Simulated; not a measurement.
# Ga2Cu: stress in a strained cell, part 2 of 2

Aim: deform Ga2Cu (zz strain of -1 %) and compute stress, forces and field gradients with LAPW, PAW and all-electron datasets made for the crystal.

DFT PBEsol; a database cell (COD). «Crystal datasets» are all-electron PAW datasets made for this crystal. Earlier steps stand in the parts before.

## 5. All-electron PAW on datasets made for the crystal

input.yaml reads:

```yaml
crystal:
  lattice:
    - [2.83, 0.0, 0.0]
    - [0.0, 2.83, 0.0]
    - [0.0, 0.0, 5.78061]
  atoms:
    - { symbol: Ga, position: [0.5, 0.5, 0.295] }
    - { symbol: Ga, position: [0.5, 0.5, 0.705] }
    - { symbol: Cu, position: [0.0, 0.0, 0.0] }
kpoints:
  mp_grid: { grid: [14, 14, 7] }
scf:
  occupations: { method: fermi_dirac, width: 0.08 }
hamiltonian:
  xc: pbesol
  pseudopotentials: { kind: all_electron, datasets: crystal }
output:
  forces: true
  stress: true
  eigenvalues: true
  efg: { contact_densities: true }
```

Started as:

```console
> dft run input.yaml --threads 1 --pin off --max-ram 4096MiB --backend cpu --events-out ev --progress --plain --runs-dir out
```

Standard output:

```text
hamiltonian.pseudopotentials.datasets: crystal makes datasets for this crystal and solves the spheres of its atoms anew in each pass: cutoff 340.0 eV, the density's 1360.0 eV; for an error of 0.50 meV an atom under PBE, 1.5 meV for the cell; an energy difference from a run of another recipe may be off by several times the error for the cell, under r2SCAN by more, where some 0.1 meV an atom stays at smaller errors; Cu in spheres of 1.376 Å, 11 of its electrons in bands; Ga in spheres of 1.180 Å, 13 of its electrons in bands
band count auto-derived: 24 (N_el = 37.0; filled up to band 19; 23 by the electrons, moments and atoms)
Engine: dft
Pseudopotentials: kind: all_electron
Pseudopotential: Ga, paw, valence charge 13, recommended cutoff 340 eV (normal), Koelling and Harmon's equation, gaussian nucleus
Pseudopotential: Cu, paw, valence charge 11, recommended cutoff 340 eV (normal), Koelling and Harmon's equation, gaussian nucleus
Functional definition: PBEsol
  exchange = pbesol_x
  correlation = pbesol_c
Crystal: 3 atoms, lattice volume = 46.296 Å³
Basis set: ecut = 340 eV, 661 PW (Γ), exchange–correlation on 36×36×72 points (8 copies of the dense FFT grid, shifted against one another)
Bands: 24, of which v1, the nominal top of the filled ones, is band 19 counted from 1 (18 counted from 0)
Symmetry: 16 space group operations
Space group: P4/mmm (ITA 123), of the structure as read, at distance tolerance 3.6e-5 Å
k-points: 144 of 1372
Non-local potential: Ga, projectors of the file, l = 0: 1, l = 1: 1, l = 2: 2
Non-local potential: Cu, projectors of the file, l = 0: 1, l = 1: 1, l = 2: 2
PAW form: soft (Blöchl's): semilocal exchange-correlation on the pseudo side does not see the compensation charge
PAW one-centre angular grid: Ga, 590 points (default); XC on its mesh's 1867 points in the sphere
PAW one-centre angular grid: Cu, 590 points (default); XC on its mesh's 1925 points in the sphere
Initial density: superposition of atomic densities (neutral atoms: chi_scale 0, normalization atom)
Initial wavefunctions: pseudopotential atomic-orbital guess
Functional: x = pbesol(κ = 0.804, μ = 0.12345679012345678), c = pbesol(β = 0.046)
iter 1 solved again at ethr=2.78e-2 eV; its pass at ethr=1.00e-1 eV (dr2=1.03e1 eV) is discarded
SCF iter   1: F=—  HF=-150719.849820 eV  |F-HF|=—  |Δ(HF+E_count)|=         —  Δρ=1.37e-1  dr2=1.04e1  ethr=2.78e-2  ⟨swp⟩=2.1  Hψ=16784  notcnv=0
preconditioner: auto → Kerker (q_TF=auto, 2.628 Å⁻¹)  [metal: Δε(μ)=0.018 eV  Ē_g=14.442 eV  σ=0.080 eV  W_gap=0.05  n_scr=16 (ndim 8)  ℏωp=33.2 eV  f_vac=0.000  D(μ)=1.12/eV (n_scr^D=2)]
SCF iter   2: F=—  HF=-150720.360770 eV  |F-HF|=—  |Δ(HF+E_count)|=   5.11e-1  Δρ=5.97e-2  dr2=2.24e0  ethr=2.78e-2  ⟨swp⟩=3.2  Hψ=8643  notcnv=0  defer=4
iter 3 solved again at ethr=5.05e-4 eV; its pass at ethr=6.07e-3 eV (dr2=1.87e-1 eV) is discarded
SCF iter   3: F=—  HF=-150718.339472 eV  |F-HF|=—  |Δ(HF+E_count)|=    2.02e0  Δρ=2.11e-2  dr2=1.87e-1  ethr=5.05e-4  ⟨swp⟩=2.0  Hψ=14849  notcnv=0  defer=5
SCF iter   4: F=—  HF=-150718.243590 eV  |F-HF|=—  |Δ(HF+E_count)|=   9.59e-2  Δρ=1.57e-2  dr2=1.35e-1  ethr=5.05e-4  ⟨swp⟩=3.1  Hψ=7425  notcnv=0  defer=4
SCF iter   5: F=—  HF=-150718.216178 eV  |F-HF|=—  |Δ(HF+E_count)|=   2.74e-2  Δρ=4.48e-3  dr2=8.18e-3  ethr=3.66e-4  ⟨swp⟩=3.0  Hψ=8879  notcnv=0  defer=2
SCF iter   6: F=—  HF=-150718.218839 eV  |F-HF|=—  |Δ(HF+E_count)|=   2.66e-3  Δρ=2.05e-3  dr2=2.14e-3  ethr=2.21e-5  ⟨swp⟩=3.0  Hψ=6595  notcnv=0
SCF iter   7: F=—  HF=-150718.220313 eV  |F-HF|=—  |Δ(HF+E_count)|=   1.47e-3  Δρ=1.19e-3  dr2=9.07e-4  ethr=5.79e-6  ⟨swp⟩=2.0  Hψ=7446  notcnv=0
SCF iter   8: F=—  HF=-150718.220169 eV  |F-HF|=—  |Δ(HF+E_count)|=   1.44e-4  Δρ=6.02e-4  dr2=2.64e-4  ethr=2.45e-6  ⟨swp⟩=2.0  Hψ=6166  notcnv=0
SCF iter   9: F=—  HF=-150718.220115 eV  |F-HF|=—  |Δ(HF+E_count)|=   5.44e-5  Δρ=1.62e-4  dr2=2.60e-5  ethr=7.14e-7  ⟨swp⟩=2.6  Hψ=6289  notcnv=0
SCF iter  10: F=—  HF=-150718.220112 eV  |F-HF|=—  |Δ(HF+E_count)|=   2.60e-6  Δρ=2.97e-5  dr2=3.73e-7  ethr=7.03e-8  ⟨swp⟩=3.0  Hψ=6733  notcnv=0
SCF iter  11: F=-150718.220112 eV  HF=-150718.220112 eV  |F-HF|=1.02e-7  |Δ(HF+E_count)|=   1.78e-7  Δρ=7.98e-6  dr2=7.44e-8  ethr=1.01e-9  ⟨swp⟩=3.0  Hψ=8634  notcnv=0
SCF 1 converged in 11 iterations: F = -150718.220112 eV  dr2 = 7.44e-8
  Residual-converged pass: ⟨swp⟩=2.9  Hψ=6284  notcnv=0  max |occ|·‖R‖ = 6.4e-6 eV (tolerance 6.5e-6 eV)  dr2=7.44e-8  dr2_onsite=6.16e-8  max |Δocc| = 1.3e-9
SCF converged after 11 iterations
Free energy (F): -150718.220112 eV
Harris-Foulkes:  -150718.220112 eV  (|F-HF|=1.02e-7)
Internal energy: -150718.202413 eV  (E = F + TS)
E sigma→0 (E₀):  -150718.211263 eV
Entropy (-TS):   -0.017699 eV (-5.900 meV/atom)
Past the cutoff: the bands carry plane waves up to 1.75 times it, of which those up to 1.5 times it add -0.000189 eV an atom, each by itself; the spheres take 0.000317 eV an atom off the energy for waves past 1.75 times it
By the cutoff:   a pressure is off by up to 0.008 GPa (1.2 times the spheres' own share and the shells' term, over an atom's volume, and 0.004 GPa: a bound that held against runs at twice the plane waves)
Past the cutoffs: a stress includes 0.0007 GPa for waves and charges beyond them, in addition to the slope of what the spheres take
In the spheres:  the bands' charges fall short by 2.9e-7 e at most (sound up to 1e-3)
Fermi energy:    13.953625 eV
--- Per-component energies (eV) ---
  The terms above E_closure are by the made datasets' own strengths, without shells solved beside the bands.
--- Forces (eV/Å), atoms counted from 1 ---
  atom   1  Ga    -0.00000000     0.00000000    -1.14925087
  atom   2  Ga     0.00000000     0.00000000     1.14925087
  atom   3  Cu    -0.00000000     0.00000000     0.00000000
  max |Σ_I F_I| component: 1.13e-29 eV/Å
--- Stress (GPa, compression-positive) ---
       -4.379684      -0.000000       0.000000
       -0.000000      -4.379684      -0.000000
        0.000000      -0.000000       0.802592
  P = ⅓ Tr σ = -2.6523 GPa (-26.523 kbar)
--- PAW observables at the nuclei: V_zz in 10²¹ V/m², potentials from the cell's mean, atoms counted from 1 ---
  atom   1  Ga V_zz =    -6.187291   η = 0.0000   by run symmetry: allowed
            electrostatic potential = -4133.526120 V   contact ρ = 187125.244144 e/Å³
  atom   2  Ga V_zz =    -6.187291   η = 0.0000   by run symmetry: allowed
            electrostatic potential = -4133.526120 V   contact ρ = 187125.244144 e/Å³
  atom   3  Cu V_zz =    +0.339843   η = 0.0000   by run symmetry: allowed
            electrostatic potential = -3756.697870 V   contact ρ = 147324.123725 e/Å³
--- Band table (eV; the first three rows and the last of 144) ---
  k-point 0: bands = ["-1.3350", "-1.2264", "-1.1644", "-0.9858", "-0.9858", "-0.8508", "-0.8303", "-0.8037", "-0.7622", "-0.7622", "2.5495", "6.5718", "7.7205", "9.8808", "10.6828", "10.6946", "10.6946", "11.0379", "20.4429", "20.4429", "20.5202"]
  k-point 1: bands = ["-1.3268", "-1.2252", "-1.1656", "-0.9843", "-0.9843", "-0.8570", "-0.8299", "-0.8040", "-0.7638", "-0.7638", "2.6416", "5.8403", "8.5205", "9.8808", "10.6931", "10.6931", "10.7752", "11.0379", "19.0907", "20.5602", "20.5602"]
  k-point 2: bands = ["-1.3077", "-1.2223", "-1.1686", "-0.9808", "-0.9808", "-0.8717", "-0.8290", "-0.8049", "-0.7675", "-0.7675", "2.9186", "4.8737", "9.4797", "9.8808", "10.6896", "10.6896", "11.0380", "11.2329", "17.0553", "20.9071", "20.9071"]
  k-point 143: bands = ["-1.1554", "-1.1408", "-1.1371", "-1.1371", "-1.0938", "-0.8862", "-0.8862", "-0.7100", "-0.6911", "-0.6397", "8.7995", "9.6518", "9.6518", "10.6733", "11.3834", "11.3848", "12.8998", "12.8998", "14.1724", "14.1724", "14.9771"]
```

Run time: 32 s. Hardware: 1 thread of Arm Neoverse V2, shared host; peak memory 0.86 GiB.

Read from it: pressure -2.65 GPa; no gap; largest force 1.149 eV/Å; Vzz Ga1 -6.19 (η = 0.00), Cu3 0.34 (η = 0.00) (10²¹ V/m²).

## 6. Stress and forces compared

Stress (GPa, compression positive):

| method | xx | yy | zz | yz | xz | xy |
| --- | --- | --- | --- | --- | --- | --- |
| LAPW | -4.38 | -4.38 | 0.80 | 0.00 | 0.00 | 0.00 |
| PAW | -4.42 | -4.42 | 0.77 | 0.00 | 0.00 | 0.00 |
| crystal datasets | -4.38 | -4.38 | 0.80 | 0.00 | 0.00 | 0.00 |

Forces (eV/Å):

| atom | LAPW x | LAPW y | LAPW z | PAW x | PAW y | PAW z | crystal datasets x | crystal datasets y | crystal datasets z |
| --- | --- | --- | --- | --- | --- | --- | --- | --- | --- |
| Ga1 | 0.000 | 0.000 | -1.149 | 0.000 | 0.000 | -1.151 | 0.000 | 0.000 | -1.149 |
| Ga2 | 0.000 | 0.000 | 1.149 | 0.000 | 0.000 | 1.151 | 0.000 | 0.000 | 1.149 |
| Cu3 | 0.000 | 0.000 | 0.000 | 0.000 | 0.000 | 0.000 | 0.000 | 0.000 | 0.000 |

| method | pressure (GPa) | largest force (eV/Å) | Vzz Ga1 (10²¹ V/m²) | Vzz Cu3 (10²¹ V/m²) | SCF cycles, by the record's count |
| --- | --- | --- | --- | --- | --- |
| LAPW | -2.65 | 1.149 | – | – | 11 |
| PAW | -2.69 | 1.151 | -6.16 | 0.33 | 8 |
| crystal datasets | -2.65 | 1.149 | -6.19 | 0.34 | 11 |

## 7. What came out

This closing draws on all 2 parts.

| quantity | value |
| --- | --- |
| pressure | LAPW -2.65, PAW -2.69, crystal datasets -2.65 GPa |
| largest shear or deviatoric stress (LAPW) | 3.45 GPa |

In words: The largest part of the stress beyond the pressure is 3.45 GPa in size, in the zz component; the atoms are carried along and not relaxed. No run of the undeformed cell stands beside it, so pressure and stress hold what the given cell had before the change, as far as its symmetry allows. PAW: stress within 0.05 GPa of LAPW, forces within 3 meV/Å. Crystal datasets: stress within 0.01 GPa of LAPW, forces within 1 meV/Å.
